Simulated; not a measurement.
**GdTaO2: from a guess to a relaxed structure**

Aim: relax a trial structure of GdTaO2 and see where it ends.

Program: an electronic-structure code. Level of theory: DFT PBE, scalar-relativistic, plane waves, PAW. These are calculated values, not measurements.

## (1) The system as given

It takes space group Pmmm (No. 47, orthorhombic). Conventional cell: a = 3.280 Å, b = 3.453 Å, c = 5.831 Å, α = 90.00°, β = 90.00°, γ = 90.00°. Gd (site symmetry mmm) has 4 O at 2.27 Å as nearest neighbours. Ta (site symmetry mmm) has 4 O at 2.19 Å as nearest neighbours. Around O (site symmetry mm2) lie 2 Ta at 2.19 Å and 2 Gd at 2.27 Å.

As a file:

```
CELL_PARAMETERS angstrom
3.27991 0.00000 0.00000
0.00000 3.45309 0.00000
0.00000 0.00000 5.83057
ATOMIC_POSITIONS crystal
Gd 0.00000 0.00000 0.00000
Ta 0.50000 0.50000 0.50000
O 0.00000 0.50000 0.74797
O 0.00000 0.50000 0.25203
```

The cell is invented: species swapped into a database cell of CuPtO2 (Pmmm, No. 47), with Ta on the Cu sites and Gd on the Pt sites. The dimensions are guesses.

## (2) Probe: one point on a coarse mesh

File input.yaml:

```yaml
crystal:
  lattice:
    - [3.2799127, 0.0, 0.0]
    - [0.0, 3.45309377, 0.0]
    - [0.0, 0.0, 5.83057262]
  atoms:
    - { symbol: Gd, position: [0.0, 0.0, 0.0], spin: 7.0 }
    - { symbol: Ta, position: [0.5, 0.5, 0.5] }
    - { symbol: O, position: [0.0, 0.5, 0.747971] }
    - { symbol: O, position: [0.0, 0.5, 0.252029] }
basis:
  ecutwfc: 420
kpoints:
  mp_grid: { grid: [6, 6, 4] }
hamiltonian:
  xc: pbe
scf:
  occupations: { method: gaussian, width: 0.1 }
  lower_state_search: "off"
output:
  forces: true
  stress: true
  eigenvalues: true
  populations: true
magnetization:
  spin_polarized: true
```

Run with:

```bash
dft run input.yaml --threads 1 --pin off --max-ram 2560MiB --backend cpu --events-out ev --progress --plain --runs-dir out
```

Standard output (excerpt; [...] marks lines left out):

```text
[...]
SCF converged after 21 iterations
Magnetization: 6.1209 μB (24.5604 up, 18.4396 down)
Absolute magnetization: 7.7921 μB (∫|ρ↑−ρ↓|, with the PAW one-centre terms)
Spin contamination: 0.7986 ħ² per cell (⟨S²⟩ above its minimum at these occupations)
Per-site moments (μB) at R_I (Å): [(6.692019731052591, 0.9352309474835873), (-0.32825300076924707, 0.9018415943488941), (-0.04493527122729048, 0.9018415943488941), (-0.04493527122729064, 0.9018415943488941)]
Free energy (F): -20402.223791 eV
[...]
E sigma→0 (E₀):  -20402.217054 eV
Entropy (-TS):   -0.013474 eV (-3.368 meV/atom)
Fermi energy:    13.789348 eV
[...]
--- Forces (eV/Å), atoms counted from 1 ---
  atom   1  Gd    -0.00000000     0.00000000     0.00000000
  atom   2  Ta     0.00000000     0.00000000     0.00000000
  atom   3  O      0.00000000     0.00000000    -1.55581553
  atom   4  O      0.00000000     0.00000000     1.55581553
[...]
--- Stress (GPa, compression-positive) ---
       -5.304090       0.000000       0.000000
        0.000000       4.646011       0.000000
        0.000000       0.000000     -15.494994
  P = ⅓ Tr σ = -5.3844 GPa (-53.844 kbar)
--- Band table (eV; the first three rows and the last of 96) ---
[...]
--- Löwdin populations: 4 sites ---
  site symbol       q [e]    m [muB]
     0     Gd     17.5046     6.9604
     1     Ta     12.1340    -0.7655
     2      O      6.6050    -0.0303
     3      O      6.6050    -0.0303
  spilling = 0.003519 (of n_electrons = 43.000000)
```

Wall time 23 s (1 thread of Arm Neoverse V1, shared host); peak memory 0.43 GiB.

By site:

| atom | moment in the atom's sphere (μB) | Löwdin electrons |
| --- | --- | --- |
| Gd1 | 6.69 | 17.50 |
| Ta2 | -0.33 | 12.13 |
| O3 | -0.04 | 6.61 |
| O4 | -0.04 | 6.61 |

The Löwdin counts miss 0.15 of the 43 electrons, which the atomic orbitals do not span, so they are no charges.

From the probe: pressure -5.4 GPa, largest force 1.56 eV/Å, gap on this mesh none (metal). A guess like this is first relaxed loosely on the coarse mesh.

## (3) Coarse relaxation

Edit input.yaml of step 2 so:

```diff
@@ -26 +26,6 @@
   spin_polarized: true
+relax:
+  adjacent_minimum: "off"
+  f_tol: 0.04
+  max_steps: 70
+  cell: { stress_tol: 0.4 }
```

Run with:

```bash
dft run input.yaml --threads 1 --pin off --max-ram 2560MiB --backend cpu --events-out ev --progress --plain --runs-dir out
```

Standard output:

```text
Warning: RAYON_NUM_THREADS=1 ignored (pool sized by the plan → 1); use --threads N
Gd: projections on atomic orbitals take those of the free atom [Kr 4d10] 4f7 5s2 5p6 5d1 6s2, of charge +0.00 (hamiltonian.pseudopotentials.projection_atoms); the dataset's partial waves leave at most 2.5e-4 of an orbital's norm unspanned inside its sphere
Engine: dft, aarch64-unknown-linux-gnu
Pseudopotentials: kind: paw
Pseudopotential: Gd, paw, valence charge 18, recommended cutoff 420 eV (normal), Gd.paw
Pseudopotential: Ta, paw, valence charge 13, recommended cutoff 420 eV (normal), Ta.paw
Pseudopotential: O, paw, valence charge 6, recommended cutoff 420 eV (normal), O.paw
Functional definition: PBE
  parameter kappa = 0.804
  parameter beta = 0.06672455060314922
  exchange = pbe_x(kappa = kappa, mu = beta*pi^2/3)
  correlation = pbe_c(beta = beta)
Crystal: 4 atoms, lattice volume = 66.036 Å³
Basis set: ecut = 420 eV, 1291 PW (Γ), exchange–correlation on 48×48×80 points (8 copies of the dense FFT grid, shifted against one another)
Bands: 30, of which v1, the nominal top of the filled ones, is band 22 counted from 1 (21 counted from 0)
Symmetry: 8 space group operations
Space group: Pmmm (ITA 47), of the structure as read, at distance tolerance 4.0e-5 Å
Magnetic group: BNS 47.249 (UNI 347), of the structure as read, at distance tolerance 4.0e-5 Å
k-points: 48 of 144
Non-local potential: Gd, projectors of the file, l = 0: 3, l = 1: 2, l = 2: 2, l = 3: 3
Non-local potential: Ta, projectors of the file, l = 0: 3, l = 1: 2, l = 2: 2, l = 3: 1
Non-local potential: O, projectors of the file, l = 0: 2, l = 1: 2, l = 2: 1
PAW form: soft (Blöchl's): semilocal exchange-correlation on the pseudo side does not see the compensation charge
PAW one-centre angular grid: Gd, 590 points (default); XC on 64 Gauss nodes
PAW one-centre angular grid: Ta, 590 points (default); XC on 64 Gauss nodes
PAW one-centre angular grid: O, 110 points (default); XC on 64 Gauss nodes
Initial density: superposition of atomic densities (chi_scale 0.1, normalization cell, long waves kept (reshape's long-wave potential 0.05 eV rms))
Starting moments: Σ|m| = 7 μB on 1 of 4 sites
Initial wavefunctions: pseudopotential atomic-orbital guess
Functional: x = pbe(κ = 0.804, μ = 0.2195149727645171), c = pbe(β = 0.06672455060314922)
SCF iter   1: F=—  HF=-20409.523274 eV  |F-HF|=—  |Δ(HF+E_count)|=         —  Δρ=3.03e-1 (↑1.91e-1 ↓3.03e-1)  dr2=2.20e2  dr2_m=4.91e0  M=3.257 μB ∫|m|=3.263 μB  β_m=0.04  ethr=3.10e-3  ⟨swp⟩=5.7  Hψ=11944  notcnv=0
Mixer restart at iter 1: flushing history
preconditioner: auto → Kerker (q_TF=auto, 2.540 Å⁻¹)  [metal: Δε(μ)=0.004 eV  Ē_g=10.604 eV  σ=0.100 eV  W_gap=0.02  n_scr=16 (ndim 8)  ℏωp=26.2 eV  f_vac=0.000  D(μ)=15.62/eV (n_scr^D=304)]
spin=Collinear: Kerker preconditioning applied to the charge; magnetization (m = ρ↑ − ρ↓) channel mixes plain (no charge-response kernel on spin).
SCF iter   2: F=—  HF=-20403.399756 eV  |F-HF|=—  |Δ(HF+E_count)|=    6.12e0  Δρ=1.72e-1 (↑1.72e-1 ↓1.11e-1)  dr2=6.93e1  dr2_m=4.09e0  M=5.165 μB ∫|m|=5.238 μB  β_m=0.08  ethr=3.10e-3  ⟨swp⟩=2.9  Hψ=6000  notcnv=0  defer=175
Mixer restart at iter 2: flushing history
SCF iter   3: F=—  HF=-20401.259427 eV  |F-HF|=—  |Δ(HF+E_count)|=    2.14e0  Δρ=1.53e-1 (↑1.47e-1 ↓1.53e-1)  dr2=9.39e0  dr2_m=1.28e1  M=6.512 μB ∫|m|=6.831 μB  β_m=1.00  ethr=3.10e-3  ⟨swp⟩=3.0  Hψ=5989  notcnv=0  defer=150
SCF iter   4: F=—  HF=-20399.381857 eV  |F-HF|=—  |Δ(HF+E_count)|=    1.88e0  Δρ=1.21e-1 (↑4.43e-2 ↓1.21e-1)  dr2=3.39e1  dr2_m=1.05e0  M=5.346 μB ∫|m|=5.505 μB  β_m=0.13  ethr=3.10e-3  ⟨swp⟩=2.9  Hψ=6717  notcnv=0  defer=104
Mixer restart at iter 4: flushing history
SCF iter   5: F=—  HF=-20399.404984 eV  |F-HF|=—  |Δ(HF+E_count)|=   2.31e-2  Δρ=7.53e-2 (↑2.83e-2 ↓7.53e-2)  dr2=1.88e0  dr2_m=1.32e0  M=6.676 μB ∫|m|=7.256 μB  β_m=0.29  ethr=3.10e-3  ⟨swp⟩=3.3  Hψ=5898  notcnv=0  defer=148
Mixer restart at iter 5: flushing history
SCF iter   6: F=—  HF=-20399.318921 eV  |F-HF|=—  |Δ(HF+E_count)|=   8.61e-2  Δρ=5.21e-2 (↑2.33e-2 ↓5.21e-2)  dr2=1.33e0  dr2_m=6.14e-1  M=6.551 μB ∫|m|=7.226 μB  β_m=0.60  ethr=3.10e-3  ⟨swp⟩=2.6  Hψ=4841  notcnv=0  defer=104
Mixer restart at iter 6: flushing history
SCF iter   7: F=—  HF=-20399.696009 eV  |F-HF|=—  |Δ(HF+E_count)|=   3.77e-1  Δρ=1.85e-2 (↑1.65e-2 ↓1.85e-2)  dr2=1.25e0  dr2_m=3.96e-2  M=6.332 μB ∫|m|=7.114 μB  β_m=1.00  ethr=3.09e-3  ⟨swp⟩=2.4  Hψ=4032  notcnv=0  defer=104
SCF iter   8: F=—  HF=-20400.800002 eV  |F-HF|=—  |Δ(HF+E_count)|=    1.10e0  Δρ=2.03e-2 (↑1.25e-2 ↓2.03e-2)  dr2=4.89e-1  dr2_m=4.89e-2  M=6.368 μB ∫|m|=7.360 μB  β_m=1.00  ethr=2.90e-3  ⟨swp⟩=1.6  Hψ=3569  notcnv=0  defer=105
SCF iter   9: F=—  HF=-20401.408641 eV  |F-HF|=—  |Δ(HF+E_count)|=   6.09e-1  Δρ=1.47e-2 (↑4.88e-3 ↓1.47e-2)  dr2=2.92e-1  dr2_m=1.90e-2  M=6.358 μB ∫|m|=7.580 μB  β_m=1.00  ethr=1.14e-3  ⟨swp⟩=2.8  Hψ=5512  notcnv=0  defer=115
SCF iter  10: F=—  HF=-20401.777299 eV  |F-HF|=—  |Δ(HF+E_count)|=   3.69e-1  Δρ=8.95e-3 (↑5.94e-3 ↓8.95e-3)  dr2=2.71e-1  dr2_m=2.12e-3  M=6.310 μB ∫|m|=7.700 μB  β_m=0.30  ethr=6.80e-4  ⟨swp⟩=2.1  Hψ=4669  notcnv=0  defer=110
Mixer restart at iter 10: flushing history
spin-set hold released at iteration 10 (site moments contracting): the magnetisation degrees of freedom join the quasi-Newton model from the next iteration; the mixer history was flushed
SCF iter  11: F=—  HF=-20401.993506 eV  |F-HF|=—  |Δ(HF+E_count)|=   2.16e-1  Δρ=2.83e-3 (↑2.80e-3 ↓2.83e-3)  dr2=3.05e-2  dr2_m=1.43e-3  M=6.256 μB ∫|m|=7.663 μB  β_m=0.60  ethr=6.30e-4  ⟨swp⟩=2.1  Hψ=3989  notcnv=0  defer=111
SCF iter  12: F=—  HF=-20402.313310 eV  |F-HF|=—  |Δ(HF+E_count)|=   3.20e-1  Δρ=1.25e-2 (↑7.42e-3 ↓1.25e-2)  dr2=3.50e-1  dr2_m=5.26e-3  M=6.262 μB ∫|m|=7.801 μB  β_m=0.47  ethr=7.09e-5  ⟨swp⟩=3.4  Hψ=6438  notcnv=0  defer=112
SCF iter  13: F=—  HF=-20402.223095 eV  |F-HF|=—  |Δ(HF+E_count)|=   9.02e-2  Δρ=1.76e-3 (↑1.02e-3 ↓1.76e-3)  dr2=6.23e-3  dr2_m=4.16e-4  M=6.202 μB ∫|m|=7.738 μB  β_m=0.61  ethr=7.09e-5  ⟨swp⟩=2.8  Hψ=6182  notcnv=0  defer=114
SCF iter  14: F=—  HF=-20402.223191 eV  |F-HF|=—  |Δ(HF+E_count)|=   9.55e-5  Δρ=1.02e-3 (↑6.62e-4 ↓1.02e-3)  dr2=8.49e-4  dr2_m=2.71e-4  M=6.169 μB ∫|m|=7.740 μB  β_m=0.81  ethr=1.45e-5  ⟨swp⟩=2.0  Hψ=3786  notcnv=0  defer=111
SCF iter  15: F=—  HF=-20402.223643 eV  |F-HF|=—  |Δ(HF+E_count)|=   4.52e-4  Δρ=5.67e-4 (↑4.00e-4 ↓5.67e-4)  dr2=3.19e-4  dr2_m=7.65e-5  M=6.150 μB ∫|m|=7.757 μB  β_m=0.90  ethr=1.97e-6  ⟨swp⟩=2.0  Hψ=4650  notcnv=0  defer=111
SCF iter  16: F=—  HF=-20402.223808 eV  |F-HF|=—  |Δ(HF+E_count)|=   1.65e-4  Δρ=2.94e-4 (↑2.20e-4 ↓2.94e-4)  dr2=8.26e-5  dr2_m=1.94e-5  M=6.133 μB ∫|m|=7.779 μB  β_m=0.93  ethr=7.42e-7  ⟨swp⟩=2.5  Hψ=4434  notcnv=0  defer=111
SCF iter  17: F=—  HF=-20402.223786 eV  |F-HF|=—  |Δ(HF+E_count)|=   2.25e-5  Δρ=2.32e-4 (↑1.03e-4 ↓2.32e-4)  dr2=5.59e-5  dr2_m=8.09e-6  M=6.128 μB ∫|m|=7.785 μB  β_m=0.96  ethr=1.92e-7  ⟨swp⟩=2.0  Hψ=4158  notcnv=0  defer=115
SCF iter  18: F=—  HF=-20402.223791 eV  |F-HF|=—  |Δ(HF+E_count)|=   4.94e-6  Δρ=6.60e-5 (↑2.59e-5 ↓6.60e-5)  dr2=4.74e-6  dr2_m=7.36e-7  M=6.123 μB ∫|m|=7.790 μB  β_m=0.98  ethr=1.30e-7  ⟨swp⟩=2.3  Hψ=4102  notcnv=0  defer=115
SCF iter  19: F=—  HF=-20402.223791 eV  |F-HF|=—  |Δ(HF+E_count)|=   4.36e-7  Δρ=3.22e-5 (↑9.32e-6 ↓3.22e-5)  dr2=1.31e-6  dr2_m=1.55e-7  M=6.121 μB ∫|m|=7.791 μB  β_m=0.99  ethr=1.10e-8  ⟨swp⟩=2.1  Hψ=4172  notcnv=0  defer=115
SCF iter  20: F=—  HF=-20402.223791 eV  |F-HF|=—  |Δ(HF+E_count)|=   1.35e-8  Δρ=1.68e-5 (↑5.48e-6 ↓1.68e-5)  dr2=3.47e-7  dr2_m=2.74e-8  M=6.121 μB ∫|m|=7.791 μB  β_m=0.95  ethr=3.04e-9  ⟨swp⟩=1.4  Hψ=2801  notcnv=0  defer=115
iter 21 did not close the SCF: its close was put off until two iterations running show no level that it waits for move by more than its bar (scf_convergence_deferred on its scf_iter line)
SCF iter  21: F=-20402.223791 eV  HF=-20402.223791 eV  |F-HF|=1.86e-9  |Δ(HF+E_count)|=   4.09e-8  Δρ=1.21e-6 (↑1.09e-6 ↓1.21e-6)  dr2=2.50e-9  dr2_m=2.98e-10  M=6.121 μB ∫|m|=7.791 μB  β_m=0.89  ethr=2.33e-10  ⟨swp⟩=7.7  Hψ=12775  notcnv=0
iter 22 did not close the SCF: its close was put off until two iterations running show no level that it waits for move by more than its bar (scf_convergence_deferred on its scf_iter line)
SCF iter  22: F=-20402.223791 eV  HF=-20402.223791 eV  |F-HF|=7.28e-11  |Δ(HF+E_count)|=  2.44e-10  Δρ=3.72e-7 (↑3.72e-7 ↓3.37e-7)  dr2=2.62e-10  dr2_m=4.34e-11  M=6.121 μB ∫|m|=7.791 μB  β_m=0.91  ethr=5.81e-12  ⟨swp⟩=1.1  Hψ=8079  notcnv=0
SCF iter  23: F=-20402.223791 eV  HF=-20402.223791 eV  |F-HF|=1.82e-11  |Δ(HF+E_count)|=  1.31e-10  Δρ=2.12e-7 (↑1.62e-7 ↓2.12e-7)  dr2=9.69e-11  dr2_m=1.06e-11  M=6.121 μB ∫|m|=7.791 μB  ethr=1.00e-12  ⟨swp⟩=1.0  Hψ=7836  notcnv=0
SCF 1 converged in 23 iterations: F = -20402.223791 eV  dr2 = 9.69e-11
relax step   1: F+E_penalty+E_count = -20402.22379093 eV  Δ(F+E_penalty+E_count) = +0.000e0 eV  max|allowed force component| = 1.556e0 eV/Å  Δτ_max = 0.0000 Å  P = -5.384 GPa  Ω = 66.036 Å³  (23 SCF iters, dr2 threshold 1.00e-7 eV, accepted)
[... from here on, the SCF cycles and remarks between the steps are left out ...]
relax step   2: F+E_penalty+E_count = -20402.65074520 eV  Δ(F+E_penalty+E_count) = -4.270e-1 eV  max|allowed force component| = 8.031e-1 eV/Å  Δτ_max = 0.0703 Å  P = -1.296 GPa  Ω = 64.622 Å³  energy of the carried Pulay correction = +3.534e-3 eV  (11 SCF iters, dr2 threshold 4.00e-7 eV, accepted)
relax step   3: F+E_penalty+E_count = -20402.79527316 eV  Δ(F+E_penalty+E_count) = -1.445e-1 eV  max|allowed force component| = 4.110e-1 eV/Å  Δτ_max = 0.0637 Å  P = -0.473 GPa  Ω = 65.043 Å³  energy of the carried Pulay correction = +2.473e-3 eV  (11 SCF iters, dr2 threshold 4.00e-7 eV, accepted)
relax step   4: F+E_penalty+E_count = -20402.80684323 eV  Δ(F+E_penalty+E_count) = -1.157e-2 eV  max|allowed force component| = 1.743e-1 eV/Å  Δτ_max = 0.0373 Å  P = +0.147 GPa  Ω = 64.551 Å³  energy of the carried Pulay correction = +3.713e-3 eV  (11 SCF iters, dr2 threshold 4.00e-7 eV, accepted)
relax step   5: F+E_penalty+E_count = -20402.80836420 eV  Δ(F+E_penalty+E_count) = -1.521e-3 eV  max|allowed force component| = 4.776e-3 eV/Å  Δτ_max = 0.0107 Å  P = +0.037 GPa  Ω = 64.672 Å³  energy of the carried Pulay correction = +3.407e-3 eV  (8 SCF iters, dr2 threshold 4.00e-7 eV, accepted)
relax step   6: F+E_penalty+E_count = -20402.81612262 eV  Δ(F+E_penalty+E_count) = -7.758e-3 eV  max|allowed force component| = 4.851e-3 eV/Å  Δτ_max = 0.0000 Å  P = +0.182 GPa  Ω = 64.672 Å³  stress off target by 5.12e-1 GPa  SCF on the basis re-selected at this cell (its energy is not comparable with the rows above)  (7 SCF iters)
relax step   7: F+E_penalty+E_count = -20402.81633858 eV  Δ(F+E_penalty+E_count) = -2.160e-4 eV  max|allowed force component| = 1.620e-2 eV/Å  Δτ_max = 0.0037 Å  P = -0.103 GPa  Ω = 64.818 Å³  energy of the carried Pulay correction = -3.391e-4 eV  (7 SCF iters, dr2 threshold 4.00e-7 eV, accepted)
relax step   8: F+E_penalty+E_count = -20402.81661436 eV  Δ(F+E_penalty+E_count) = -2.758e-4 eV  max|allowed force component| = 1.641e-2 eV/Å  Δτ_max = 0.0000 Å  P = -0.092 GPa  Ω = 64.818 Å³  stress off target by 3.07e-1 GPa  SCF on the basis re-selected at this cell (its energy is not comparable with the rows above)  (6 SCF iters)
basis re-selected at this cell: Δ(F+E_penalty+E_count) = -2.758e-4 eV, ΔP = +0.011 GPa vs the last step (what re-selecting the basis moved, of the pressure what is left beyond the Pulay correction that the steps carried, after the strain that the cell walked since its last selection, with what the two solves' SCF thresholds leave and, on support functions, any second-order correction that the steps lacked; it is no measure of the basis error at this ecutwfc). This SCF's stress stands 3.07e-1 GPa from its target on what of the cell is left free (relax.cell.stress_tol is 4.00e-1 GPa) and its largest allowed force component is 1.64e-2 eV/Å (relax.f_tol is 4.00e-2 eV/Å): within both
SCF converged after 6 iterations
Magnetization: 6.7585 μB (24.8792 up, 18.1208 down)
Absolute magnetization: 7.1653 μB (∫|ρ↑−ρ↓|, with the PAW one-centre terms)
Spin contamination: 0.1940 ħ² per cell (⟨S²⟩ above its minimum at these occupations)
Per-site moments (μB) at R_I (Å): [(6.731586601930893, 0.9526489145925447), (-0.07443106027614005, 0.8578575121292159), (-0.00790305149264197, 0.8578575121292161), (-0.007903051492641833, 0.8578575121292159)]
Free energy (F): -20402.816614 eV
Harris-Foulkes:  -20402.816614 eV  (|F-HF|=1.56e-10)
Internal energy: -20402.803450 eV  (E = F + TS)
E sigma→0 (E₀):  -20402.810032 eV
Entropy (-TS):   -0.013164 eV (-3.291 meV/atom)
Fermi energy:    14.171233 eV
--- Per-component energies (eV) ---
  E_band       = -155.246411
  E_kinetic    = 1118.976891
  E_local      = -3465.237031  (includes V_loc(G=0)·N_el)
  E_nonlocal   = 400.967552
  E_hartree    = 1361.914773
  E_xc         = -598.705163
  E_vxc        = -644.583527  (∫ρ·V_xc dr)
  E_paw        = -15163.052374  (= ΣΔE_a)
  E_vpaw       = -289.204946  (= ΣTr[D̂ρ^β])
  E_aug_tail   = 0.005166  (compensation charges beyond the density's cutoff)
  E_ewald      = -4057.673265
  E_smearing   = -0.013164  (= −TS)
  E_closure    = 0.000000  (closes the sum)
  Σ components = -20402.816614   (vs F -20402.816614, Δ=0.00e0)
--- Forces (eV/Å), atoms counted from 1 ---
  atom   1  Gd     0.00000000     0.00000000     0.00000000
  atom   2  Ta    -0.00000000     0.00000000     0.00000000
  atom   3  O      0.00000000     0.00000000    -0.01641416
  atom   4  O      0.00000000    -0.00000000     0.01641416
  max |Σ_I F_I| component: 1.49e-28 eV/Å
--- Stress (GPa, compression-positive) ---
       -0.306913      -0.000000      -0.000000
       -0.000000       0.019536      -0.000000
       -0.000000      -0.000000       0.011915
  P = ⅓ Tr σ = -0.0918 GPa (-0.918 kbar)
--- Band table (eV; the first three rows and the last of 96) ---
  k-point 0 ↑: bands = ["-55.4378", "-30.8504", "-22.0852", "-21.9722", "-21.5842", "-8.9928", "-8.3169", "-7.9823", "-7.0400", "-4.7257", "5.1966", "6.4187", "7.5611", "8.5445", "8.7174", "9.2782", "9.7974", "9.8549", "9.8659", "9.8796", "10.0023", "10.0870", "10.3289", "11.0000", "12.3875", "15.1789", "15.2743", "15.8484", "17.6868", "17.8064"]
[... 3 lines left out ...]
--- Relaxed structure (6 steps of the walk, 6 accepted, 2 SCFs on fresh bases) ---
  F+E_penalty+E_count = -20402.81661436 eV   max|allowed force component| = 1.641e-2 eV/Å   (the final SCF, on the basis selected at the relaxed cell)
  cell:  # Å, volume = 64.8181 Å³
    - [3.3821104564182978, 0.0, 0.0]
    - [0.0, 3.64469319779757, 0.0]
    - [0.0, 0.0, 5.258325200660857]
  atoms:
    - { symbol: Gd, position: [-3.669933700497645e-36, 0.0, 1.8595123380617538e-20] }
    - { symbol: Ta, position: [0.5, 0.5000000000000001, 0.5000000000000001] }
    - { symbol: O, position: [0.0, 0.5000000000000001, 0.7302052090480771] }
    - { symbol: O, position: [0.0, 0.5000000000000001, 0.2697947909519232] }
--- Löwdin populations: 4 sites ---
  site symbol       q [e]    m [muB]
     0     Gd     17.5927     6.9608
     1     Ta     12.0622    -0.1955
     2      O      6.5947     0.0006
     3      O      6.5947     0.0006
  spilling = 0.003620 (of n_electrons = 43.000000)
```

It took 2 min on 1 thread of Arm Neoverse V1, shared host; peak memory 0.46 GiB.

The steps of the relaxation:

```csv
step,energy from step 1 (eV/cell),largest force component (eV/Å),pressure (GPa),volume (Å³)
1,0.0000,1.5558,-5.38,66.04
2,-0.4270,0.8031,-1.30,64.62
3,-0.5715,0.4110,-0.47,65.04
4,-0.5831,0.1743,0.15,64.55
5,-0.5846,0.0048,0.04,64.67
6,-0.5923,0.0049,0.18,64.67
7,-0.5925,0.0162,-0.10,64.82
8,-0.5928,0.0164,-0.09,64.82
```

Step 1 is the start. Steps 6, 8 each repeat the geometry before them on a plane-wave basis chosen anew, so the energy can jump there without any move.

|  | before | after | change |
| --- | --- | --- | --- |
| a (Å) | 3.280 | 3.382 | +3.1 % |
| b (Å) | 3.453 | 3.645 | +5.5 % |
| c (Å) | 5.831 | 5.258 | -9.8 % |
| volume (Å³/atom) | 16.51 | 16.20 | -1.8 % |
| shortest distance (Å) | 2.186 | 2.080 | -4.9 % |
| space group (0.01 Å) | Pmmm | Pmmm | same |

Forces and stress were held to the start's 8 operations: a distortion of lower symmetry was not tested.

Site by site:

| atom | moment in the atom's sphere (μB) | Löwdin electrons |
| --- | --- | --- |
| Gd1 | 6.73 | 17.59 |
| Ta2 | -0.07 | 12.06 |
| O3 | -0.01 | 6.59 |
| O4 | -0.01 | 6.59 |

The Löwdin counts miss 0.16 of the 43 electrons, which the atomic orbitals do not span, so they are no charges.

[end of part 1 of 2]
